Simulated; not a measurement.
# TaSi3Ni: a trial structure relaxed, part 2 of 2

Aim: relax a trial structure of TaSi3Ni and see where it ends.

DFT PBE, scalar-relativistic, plane waves, PAW. The steps go on from the part before.

## Step 4: Final relaxation

The end of the coarse run is made exact in the group found at a tolerance of 0.06 Å and reduced to its primitive cell.

File input.yaml:

```yaml
crystal:
  lattice:
    - [4.3263834783, 0.0, 0.0]
    - [0.0, 4.3263834783, 0.0]
    - [0.0, 0.0, 4.3263834783]
  atoms:
    - { symbol: Ta, position: [0.0, 0.0, 0.0], spin: 0.3 }
    - { symbol: Si, position: [0.5, 0.0, 0.5] }
    - { symbol: Si, position: [0.5, 0.5, 0.0] }
    - { symbol: Si, position: [0.0, 0.5, 0.5] }
    - { symbol: Ni, position: [0.5, 0.5, 0.5] }
basis:
  ecutwfc: 420
kpoints:
  mp_grid: { grid: [10, 10, 10] }
hamiltonian:
  xc: pbe
scf:
  occupations: { method: gaussian, width: 0.1 }
output:
  forces: true
  stress: true
  eigenvalues: true
  populations: true
  write_density: true
  write_potential: true
  elf: true
  volumetric_format: npy
magnetization:
  spin_polarized: true
relax:
  adjacent_minimum: "off"
  f_tol: 0.01
  max_steps: 80
  cell: { stress_tol: 0.05 }
```

Started as:

```sh
$ dft run input.yaml --threads 1 --pin off --max-ram 2560MiB --backend cpu --events-out ev --progress --plain --runs-dir out
```

What it wrote (excerpt; [...] marks lines left out):

```text
Warning: RAYON_NUM_THREADS=1 ignored (pool sized by the plan → 1); use --threads N
[...]
Pseudopotentials: kind: paw
Pseudopotential: Ta, paw, valence charge 13, recommended cutoff 420 eV (normal), Ta.paw
Pseudopotential: Si, paw, valence charge 4, recommended cutoff 420 eV (normal), Si.paw
Pseudopotential: Ni, paw, valence charge 18, recommended cutoff 420 eV (normal), Ni.paw
Functional definition: PBE
[...]
Crystal: 5 atoms, lattice volume = 80.979 Å³
Basis set: ecut = 420 eV, 1575 PW (Γ), exchange–correlation on 60×60×60 points (8 copies of the dense FFT grid, shifted against one another)
Bands: 27, of which v1, the nominal top of the filled ones, is band 22 counted from 1 (21 counted from 0)
Symmetry: 48 space group operations
Space group: Pm-3m (ITA 221), of the structure as read, at distance tolerance 4.3e-5 Å
Magnetic group: BNS 221.92 (UNI 1594), of the structure as read, at distance tolerance 4.3e-5 Å
k-points: 56 of 1000
[...]
Starting moments: Σ|m| = 0.3 μB on 1 of 5 sites
[...]
WARN: the starting moments were not kept: the SCF closed with an absolute magnetisation of 4.5e-6 μB, where they sum to 0.3 μB in size (1 site). That is at most 0.1 of that sum. Measured as dr2_m measures the in/out step, that magnetisation stands 2.3e-12 eV from none, at or under the [...]
        0.000000       0.000000       0.001296
  P = ⅓ Tr σ = 0.0013 GPa (0.013 kbar)
--- Band table (eV; the first three rows and the last of 112) ---
[... band rows left out ...]
[...]
--- Relaxed structure (3 steps of the walk, 3 accepted, 1 SCFs on fresh bases) ---
  F+E_penalty+E_count = -17675.82824623 eV   max|allowed force component| = 6.745e-30 eV/Å   (the final SCF, on the basis selected at the relaxed cell)
  cell:  # Å, volume = 81.1369 Å³
    - [4.329184294669251, 6.419766481290786e-35, 0.0]
    - [0.0, 4.329184294669251, 0.0]
    - [-3.209883240645393e-35, 0.0, 4.329184294669251]
  atoms:
    - { symbol: Ta, position: [1.7678853376139195e-37, -3.6589430113258063e-38, 1.6664492930918972e-38] }
    - { symbol: Si, position: [0.5, -1.4853134987951934e-38, 0.5] }
    - { symbol: Si, position: [0.5, 0.5, 2.173629517422707e-39] }
    - { symbol: Si, position: [6.086162632858638e-38, 0.5, 0.5] }
    - { symbol: Ni, position: [0.5, 0.5, 0.5] }
--- Löwdin populations: 5 sites ---
  site symbol       q [e]    m [muB]
     0     Ta     12.7534    -0.0000
     1     Si      4.0820     0.0000
     2     Si      4.0820     0.0000
     3     Si      4.0820     0.0000
     4     Ni     17.5736     0.0000
  spilling = 0.009926 (of n_electrons = 43.000000)
```

Run time: 84 s. Hardware: 1 thread of Arm Neoverse V1, shared host; peak memory 0.51 GiB.

The steps of the relaxation:

```
step  energy from step 1 (eV/cell)  largest force component (eV/Å)  pressure (GPa)  volume (Å³)
   1                        0.0000                          0.0000            0.23        80.98
   2                       -0.0001                          0.0000            0.05        81.10
   3                       -0.0001                          0.0000            0.00        81.14
   4                       -0.0001                          0.0000            0.00        81.14
```

Step 1 is the start. Step 4 repeats the geometry before it on a plane-wave basis chosen anew for that cell, so its energy need not be comparable with the rows above.

|  | before | after | change |
| --- | --- | --- | --- |
| a (Å) | 4.326 | 4.329 | +0.1 % |
| b (Å) | 4.326 | 4.329 | +0.1 % |
| c (Å) | 4.326 | 4.329 | +0.1 % |
| volume (Å³/atom) | 16.20 | 16.23 | +0.2 % |
| shortest distance (Å) | 2.163 | 2.165 | +0.1 % |
| space group (0.01 Å) | Pm-3m | Pm-3m | same |

Forces and stress were held to the start's 48 operations: a distortion of lower symmetry was not tested.

By site:

```
atom  Löwdin electrons
 Ta1             12.75
 Si2              4.08
 Si3              4.08
 Si4              4.08
 Ni5             17.57
```

The Löwdin counts miss 0.43 of the 43 electrons, which the atomic orbitals do not span, so they are no charges.

Density in a lattice plane of the grid's cell (edges 4.33 and 4.33 Å, at 0.500 of the third edge), which holds Si and Ni.

Ten even steps from ' ' (0.05 e/Å³) to '@' (60.69 e/Å³):
```
                                                
                                                
                                                
                                                
                                                
                                                
                                                
                      ..::..                    
                    ::==**==::                  
                  ..--##@@##--..                
                    ::==**==::                  
                      ..::..                    
                                                
                                                
                                                
                                                
                                                
                                                
                                                
                                                
```
Columns run along the first of these edges and rows up along the second, over one cell in 24 and 20 even steps from the bottom left corner. Atoms in the plane (fractional): Si at (0.50, 0.00), Si at (0.00, 0.50), Ni at (0.50, 0.50).

ELF in the same plane.

Ten even steps from '0' (0.19) to '9' (0.73):
```
000135787433533478753100
001124678754445787642110
222123578988888987532122
544333457899999875433344
776544334455555443344567
788775421111111112457788
567887420001110002478876
235798510123332101589753
533698510246764201589633
953699510258985201599635
533698510246764201589633
235798510123332101589753
567887420001110002478876
788775421111111112457788
776544334455555443344567
544333457899999875433344
222123578988888987532122
001124678754445787642110
000135787433533478753100
000135786435953468753100
```
Columns run along the first of these edges and rows up along the second, over one cell in 24 and 20 even steps from the bottom left corner. Atoms in the plane (fractional): Si at (0.50, 0.00), Si at (0.00, 0.50), Ni at (0.50, 0.50).

Both are smooth fields of the valence electrons: close to the nuclei they are not physical.

Maxima of ELF outside the ion cores: 0.75 on the Si–Ni line, 0.8 Å from Si; 0.70 in the shell around Si, 1.0 Å from Si.

## Step 5: Results

What follows sums up all 2 parts. Changes of volume or cell count from the first structure of part 1.

```
                              quantity                                                                      value
symmetry at the end (tolerance 0.05 Å)                                                space group Pm-3m (No. 221)
                     conventional cell  a = 4.329 Å, b = 4.329 Å, c = 4.329 Å, α = 90.00°, β = 90.00°, γ = 90.00°
                                volume                                                              16.23 Å³/atom
              energy over the elements                                                              +0.72 eV/atom
                       gap on the mesh                                                               none (metal)
```

The space group Pm-3m (No. 221) is kept, and the volume per atom grows by 10.3 % from the first guess. The formation energy is positive, so the separate elements lie lower. No finished test with a distortion of lower symmetry is shown, so the end may be a saddle point. Spin-orbit coupling is left out for Ta. Other magnetic orders were not searched.
